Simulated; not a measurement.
# [TcOMe4]- (C4H12OTc−): Born-Oppenheimer dynamics

Aim: follow [TcOMe4]- (C4H12OTc−) for 20 steps at constant energy (1000 K) and see how far bonds stretch and how energy moves between motion and potential.

Method: r2SCAN/def2-SVP; program: unnamed code, Gaussian basis.

2 further runs of the same task are left out: 2 set aside as unsound or not needed.

## 1. The geometry

The structure was relaxed beforehand with PBE-D4/def2-SVPD. Tc takes the def2 core potential; no spin-orbit term is included.

18 atoms, charge -1, spin multiplicity 1.

Atoms are counted from 1 here; the program's logs count them from 0.

Bond lengths: Tc1–O2 1.680 Å, Tc1–C3 2.136 Å, Tc1–C7 2.136 Å, Tc1–C11 2.136 Å, Tc1–C15 2.136 Å, C3–H4 1.113 Å, C3–H5 1.113 Å, C3–H6 1.114 Å, C7–H8 1.113 Å, C7–H9 1.114 Å, C7–H10 1.113 Å, C11–H12 1.114 Å, C11–H13 1.113 Å, C11–H14 1.113 Å, C15–H16 1.114 Å, C15–H17 1.113 Å, C15–H18 1.113 Å. Angles: O2–Tc1–C3 113.2°, O2–Tc1–C7 113.2°, O2–Tc1–C11 113.2°, O2–Tc1–C15 113.2°, C3–Tc1–C7 81.1°, C3–Tc1–C11 133.6°, C3–Tc1–C15 81.1°, C7–Tc1–C11 81.1°, C7–Tc1–C15 133.6°, C11–Tc1–C15 81.1°, Tc1–C3–H4 109.6°, Tc1–C3–H5 109.0°, Tc1–C3–H6 114.9°, H4–C3–H5 106.2°, H4–C3–H6 109.3°, H5–C3–H6 107.5°, Tc1–C7–H8 109.0°, Tc1–C7–H9 114.9° and more.

As a file:

```xyz
18
C4H12OTc
Tc    0.0026   -0.0003    0.7713
O     0.0085   -0.0010    2.4512
C     1.9628   -0.0062   -0.0772
H     2.5928    0.7551    0.4345
H     1.8976    0.3088   -1.1428
H     2.4821   -0.9910   -0.0513
C     0.0059    1.9632   -0.0697
H    -0.3118    1.9018   -1.1346
H     0.9906    2.4826   -0.0443
H    -0.7543    2.5910    0.4463
C    -1.9634    0.0064   -0.0637
H    -2.4823    0.9913   -0.0337
H    -2.5898   -0.7550    0.4523
H    -1.9057   -0.3084   -1.1297
C    -0.0065   -1.9631   -0.0711
H    -0.9913   -2.4821   -0.0410
H     0.7559   -2.5914    0.4410
H     0.3061   -1.9017   -1.1376
```

## 2. The run

in.yaml

```yaml
crystal:
  periodic: [false, false, false]
  atoms:
    - {symbol: Tc, position_ang: [0.002642, -0.000279, 0.771316]}
    - {symbol: O, position_ang: [0.008505, -0.001012, 2.451239]}
    - {symbol: C, position_ang: [1.962848, -0.006187, -0.077248]}
    - {symbol: H, position_ang: [2.592786, 0.755088, 0.434462]}
    - {symbol: H, position_ang: [1.897615, 0.308817, -1.142754]}
    - {symbol: H, position_ang: [2.482063, -0.991040, -0.051279]}
    - {symbol: C, position_ang: [0.005867, 1.963199, -0.069668]}
    - {symbol: H, position_ang: [-0.311785, 1.901830, -1.134616]}
    - {symbol: H, position_ang: [0.990626, 2.482620, -0.044255]}
    - {symbol: H, position_ang: [-0.754296, 2.591018, 0.446285]}
    - {symbol: C, position_ang: [-1.963374, 0.006372, -0.063668]}
    - {symbol: H, position_ang: [-2.482297, 0.991267, -0.033726]}
    - {symbol: H, position_ang: [-2.589760, -0.754985, 0.452267]}
    - {symbol: H, position_ang: [-1.905695, -0.308375, -1.129685]}
    - {symbol: C, position_ang: [-0.006455, -1.963123, -0.071140]}
    - {symbol: H, position_ang: [-0.991331, -2.482070, -0.040979]}
    - {symbol: H, position_ang: [0.755890, -2.591396, 0.441030]}
    - {symbol: H, position_ang: [0.306121, -1.901735, -1.137584]}
basis:
  gaussian: {orbitals: def2-SVP}
total_charge: -1
hamiltonian: {xc: {name: r2SCAN}}
md: {timestep: 0.5 fs, n_steps: 20, ensemble: nve, temperature: 1000, initial_velocities: maxwell_boltzmann, seed: 582}
scf: {omitted_lower_state_checks: [starts]}
```

The run is started by

```
> dft run in.yaml --threads 4 --pin off --events-out ev --progress --plain --max-ram 8704MiB
```

Standard output:

```text
Functional definition: r2SCAN
  name "r2SCAN"
  cite "Furness, Kaplan, Ning, Perdew & Sun, J. Phys. Chem. Lett. 11, 8208 (2020) doi:10.1021/acs.jpclett.0c02405"
  cite "Furness, Kaplan, Ning, Perdew & Sun, J. Phys. Chem. Lett. 11, 9248 (2020) doi:10.1021/acs.jpclett.0c03077"
  parent r2scan
  parameter k0 = 0.174
  parameter k1 = 0.065
  parameter a1 = 4.9479
  exchange = r2scan_x(k0 = k0, k1 = k1, a1 = a1)
  correlation = r2scan_c
these checks for a lower state are left out or cut short: starts
1793 factors; their error is unknown
mean field evaluation 1: about -8566.4001 eV, gradient 8.5e1 eV
mean field evaluation 2: about -8484.3457 eV, gradient 2.0e2 eV
mean field evaluation 4: about -8583.2812 eV, gradient 1.4e1 eV
mean field evaluation 8: about -8583.7011 eV, gradient 9.2e-2 eV
mean field evaluation 16: about -8583.6625 eV, gradient 1.2e-4 eV
mean field -8583.66248046 eV, -315.4437779416 hartree, gradient 1.4e-5 eV, S^2 0.000000; 0 other end points of the search recorded, 0 dependent functions left out
the calculation of the forces begins
reference -8583.66250239 eV, -315.4437787475 hartree; 30, 30 occupied and 131, 131 virtual orbitals, 1793 factors
md step     0: t =     0.00 fs  T =  1000.0 K  F+E_penalty+E_count = -8583.66248046 eV  E_kin = 2.068160 eV  conserved = -8581.59432048 eV  (31 SCF iters)
these checks for a lower state are left out or cut short: starts, cluster_reference, orbital_swaps, neighbouring_geometries, increment
1793 factors; their error is unknown
mean field -8583.60531177 eV, -315.4416770311 hartree, gradient 1.5e-5 eV, S^2 0.000000; 0 other end points of the search recorded, 0 dependent functions left out
the calculation of the forces begins
reference -8583.60533367 eV, -315.4416778359 hartree; 30, 30 occupied and 131, 131 virtual orbitals, 1793 factors
md step     1: t =     0.50 fs  T =   972.8 K  F+E_penalty+E_count = -8583.60531177 eV  E_kin = 2.011898 eV  conserved = -8581.59341361 eV  (36 SCF iters)
these checks for a lower state are left out or cut short: starts, cluster_reference, orbital_swaps, neighbouring_geometries, increment
1793 factors; their error is unknown
mean field evaluation 32: about -8583.4434 eV, gradient 1.5e-5 eV
mean field -8583.44338006 eV, -315.4357261502 hartree, gradient 1.5e-5 eV, S^2 0.000000; 0 other end points of the search recorded, 0 dependent functions left out
the calculation of the forces begins
reference -8583.44340193 eV, -315.4357269541 hartree; 30, 30 occupied and 131, 131 virtual orbitals, 1793 factors
md step     2: t =     1.00 fs  T =   895.8 K  F+E_penalty+E_count = -8583.44338006 eV  E_kin = 1.852623 eV  conserved = -8581.59075700 eV  (36 SCF iters)
[... from here on, the SCF cycles and remarks between the steps are left out ...]
md step     3: t =     1.50 fs  T =   788.8 K  F+E_penalty+E_count = -8583.21842781 eV  E_kin = 1.631406 eV  conserved = -8581.58702164 eV  (36 SCF iters)
md step     4: t =     2.00 fs  T =   679.4 K  F+E_penalty+E_count = -8582.98849300 eV  E_kin = 1.405033 eV  conserved = -8581.58346045 eV  (36 SCF iters)
md step     5: t =     2.50 fs  T =   593.3 K  F+E_penalty+E_count = -8582.80850768 eV  E_kin = 1.227042 eV  conserved = -8581.58146584 eV  (36 SCF iters)
md step     6: t =     3.00 fs  T =   545.3 K  F+E_penalty+E_count = -8582.70941087 eV  E_kin = 1.127701 eV  conserved = -8581.58171009 eV  (36 SCF iters)
md step     7: t =     3.50 fs  T =   534.0 K  F+E_penalty+E_count = -8582.68805350 eV  E_kin = 1.104369 eV  conserved = -8581.58368433 eV  (36 SCF iters)
md step     8: t =     4.00 fs  T =   545.5 K  F+E_penalty+E_count = -8582.71438281 eV  E_kin = 1.128222 eV  conserved = -8581.58616079 eV  (36 SCF iters)
md step     9: t =     4.50 fs  T =   561.6 K  F+E_penalty+E_count = -8582.74950532 eV  E_kin = 1.161420 eV  conserved = -8581.58808574 eV  (36 SCF iters)
md step    10: t =     5.00 fs  T =   567.1 K  F+E_penalty+E_count = -8582.76193067 eV  E_kin = 1.172866 eV  conserved = -8581.58906476 eV  (36 SCF iters)
md step    11: t =     5.50 fs  T =   553.8 K  F+E_penalty+E_count = -8582.73456842 eV  E_kin = 1.145336 eV  conserved = -8581.58923223 eV  (36 SCF iters)
md step    12: t =     6.00 fs  T =   519.7 K  F+E_penalty+E_count = -8582.66373745 eV  E_kin = 1.074866 eV  conserved = -8581.58887099 eV  (36 SCF iters)
md step    13: t =     6.50 fs  T =   467.8 K  F+E_penalty+E_count = -8582.55550859 eV  E_kin = 0.967400 eV  conserved = -8581.58810834 eV  (36 SCF iters)
md step    14: t =     7.00 fs  T =   404.8 K  F+E_penalty+E_count = -8582.42393986 eV  E_kin = 0.837135 eV  conserved = -8581.58680472 eV  (36 SCF iters)
md step    15: t =     7.50 fs  T =   342.3 K  F+E_penalty+E_count = -8582.29263071 eV  E_kin = 0.707865 eV  conserved = -8581.58476564 eV  (35 SCF iters)
md step    16: t =     8.00 fs  T =   297.0 K  F+E_penalty+E_count = -8582.19641766 eV  E_kin = 0.614165 eV  conserved = -8581.58225247 eV  (37 SCF iters)
md step    17: t =     8.50 fs  T =   287.8 K  F+E_penalty+E_count = -8582.17572152 eV  E_kin = 0.595268 eV  conserved = -8581.58045352 eV  (15 SCF iters)
md step    18: t =     9.00 fs  T =   327.4 K  F+E_penalty+E_count = -8582.25796431 eV  E_kin = 0.677024 eV  conserved = -8581.58094033 eV  (37 SCF iters)
md step    19: t =     9.50 fs  T =   411.4 K  F+E_penalty+E_count = -8582.43492199 eV  E_kin = 0.850820 eV  conserved = -8581.58410244 eV  (36 SCF iters)
these checks for a lower state are left out or cut short: starts, cluster_reference, orbital_swaps, neighbouring_geometries, increment
1793 factors; their error is unknown
mean field evaluation 160: about -8582.6578 eV, gradient 1.5e-5 eV
mean field -8582.65776399 eV, -315.4068552921 hartree, gradient 1.5e-5 eV, S^2 0.000000; 0 other end points of the search recorded, 0 dependent functions left out
the calculation of the forces begins
reference -8582.65778522 eV, -315.4068560724 hartree; 30, 30 occupied and 131, 131 virtual orbitals, 1793 factors
these checks for a lower state are left out or cut short: starts
1793 factors; their error is unknown
mean field -8582.65776399 eV, -315.4068552921 hartree, gradient 1.6e-5 eV, S^2 0.000000; 0 other end points of the search recorded, 0 dependent functions left out
the calculation of the forces begins
reference -8582.65778522 eV, -315.4068560724 hartree; 30, 30 occupied and 131, 131 virtual orbitals, 1793 factors
md step    20: t =    10.00 fs  T =   517.0 K  F+E_penalty+E_count = -8582.65776399 eV  E_kin = 1.069303 eV  conserved = -8581.58846099 eV  (15 SCF iters)
Total energy: -8582.65778522 eV, -315.4068560724 hartree
Atom 0 at     0.008590     0.004989     0.787786 Å, force    -0.808213    -0.597532    -4.684813 eV/Å
Atom 1 at     0.015468    -0.063191     2.402980 Å, force    -0.070246     0.278655     3.013848 eV/Å
Atom 2 at     1.926908     0.012263    -0.062731 Å, force     1.030412    -1.746258     0.414131 eV/Å
Atom 3 at     2.644263     0.700007     0.382291 Å, force     0.172117     0.719577     0.507371 eV/Å
Atom 4 at     1.892295     0.338441    -1.108404 Å, force    -0.114575    -0.178867    -0.438240 eV/Å
Atom 5 at     2.475424    -1.010377     0.009464 Å, force    -0.742893     1.060365    -0.414300 eV/Å
Atom 6 at     0.062515     2.036482    -0.150606 Å, force     1.976563    -2.594013    -1.306450 eV/Å
Atom 7 at    -0.250017     2.056021    -1.216674 Å, force    -0.507201     0.102404     0.491938 eV/Å
Atom 8 at     1.072041     2.466312    -0.130115 Å, force     0.399497     0.009123    -0.017510 eV/Å
Atom 9 at    -0.491798     2.553230     0.539569 Å, force    -2.261377     1.960466     1.554599 eV/Å
Atom 10 at    -2.131367    -0.032863    -0.116556 Å, force     1.446334     1.056485     1.797327 eV/Å
Atom 11 at    -2.358457     1.001109     0.269373 Å, force    -0.520914    -0.691068    -0.644475 eV/Å
Atom 12 at    -2.717666    -0.803535     0.460383 Å, force     0.314152     0.377601    -0.887906 eV/Å
Atom 13 at    -2.122130    -0.071362    -1.224776 Å, force    -0.231632    -0.214571     0.401618 eV/Å
Atom 14 at     0.033854    -1.975279    -0.042209 Å, force     2.085534    -0.742064     0.572922 eV/Å
Atom 15 at    -0.858946    -2.589075    -0.071429 Å, force    -0.925937    -0.181949     0.039345 eV/Å
Atom 16 at     0.840275    -2.657973     0.464693 Å, force    -1.008551     1.061250    -0.300415 eV/Å
Atom 17 at     0.451097    -1.987217    -1.072033 Å, force    -0.233069     0.320397    -0.098990 eV/Å
Dipole moment:     0.038538     0.062270    -0.073999 e Å
Checks for a lower state left out: starts
```

Run time: 62 s. Hardware: 4 threads of Intel Xeon Platinum 8488C, shared host.

## 3. Frames and traces

Step by step, with energies from the first frame:

```
time (fs)  T (K)  potential (meV)  conserved (meV)  C7–H10 (Å)
      0.0   1000              0.0             0.00       1.113
      0.5    973             57.2             0.91       1.143
      1.0    896            219.1             3.56       1.172
      1.5    789            444.1             7.30       1.197
      2.0    679            674.0            10.86       1.218
      2.5    593            854.0            12.85       1.232
      3.0    545            953.1            12.61       1.240
      3.5    534            974.4            10.64       1.241
      4.0    546            948.1             8.16       1.234
      4.5    562            913.0             6.23       1.220
      5.0    567            900.5             5.26       1.200
      5.5    554            927.9             5.09       1.174
      6.0    520            998.7             5.45       1.143
      6.5    468           1107.0             6.21       1.110
      7.0    405           1238.5             7.51       1.076
      7.5    342           1369.8             9.55       1.045
      8.0    297           1466.1            12.07       1.019
      8.5    288           1486.8            13.87       1.003
      9.0    327           1404.5            13.38       0.999
      9.5    411           1227.6            10.22       1.006
     10.0    517           1004.7             5.86       1.025
```

Positions (Å) and forces (eV/Å) at 10.0 fs:

```xyz
18

Tc    0.009    0.005    0.788   -0.808   -0.598   -4.685
O     0.015   -0.063    2.403   -0.070    0.279    3.014
C     1.927    0.012   -0.063    1.030   -1.746    0.414
H     2.644    0.700    0.382    0.172    0.720    0.507
H     1.892    0.338   -1.108   -0.115   -0.179   -0.438
H     2.475   -1.010    0.009   -0.743    1.060   -0.414
C     0.063    2.036   -0.151    1.977   -2.594   -1.306
H    -0.250    2.056   -1.217   -0.507    0.102    0.492
H     1.072    2.466   -0.130    0.399    0.009   -0.018
H    -0.492    2.553    0.540   -2.261    1.960    1.555
C    -2.131   -0.033   -0.117    1.446    1.056    1.797
H    -2.358    1.001    0.269   -0.521   -0.691   -0.644
H    -2.718   -0.804    0.460    0.314    0.378   -0.888
H    -2.122   -0.071   -1.225   -0.232   -0.215    0.402
C     0.034   -1.975   -0.042    2.086   -0.742    0.573
H    -0.859   -2.589   -0.071   -0.926   -0.182    0.039
H     0.840   -2.658    0.465   -1.009    1.061   -0.300
H     0.451   -1.987   -1.072   -0.233    0.320   -0.099
```

## 4. Results

| quantity | value |
| --- | --- |
| length | 20 steps of 0.5 fs |
| temperature, first and last frame | 1000, 517 K |
| temperature, second half | mean 427 K, from 288 to 567 K |
| swing of the potential | 1487 meV |
| largest change of the conserved energy | 13.87 meV |
| range of C7–H10 | 0.999 to 1.241 Å |

In words: From 1000 K at the start the temperature swings between 288 and 1000 K: with 18 atoms it has no steady value yet; starting near a minimum, about half of the kinetic energy flows into the potential. The conserved energy moves by 13.87 meV, 0.9 % of the potential's swing, so the step is short enough for this stretch. C7–H10 swings most, by 0.24 Å; no bond breaks. A run of 10 fs gives no averages.
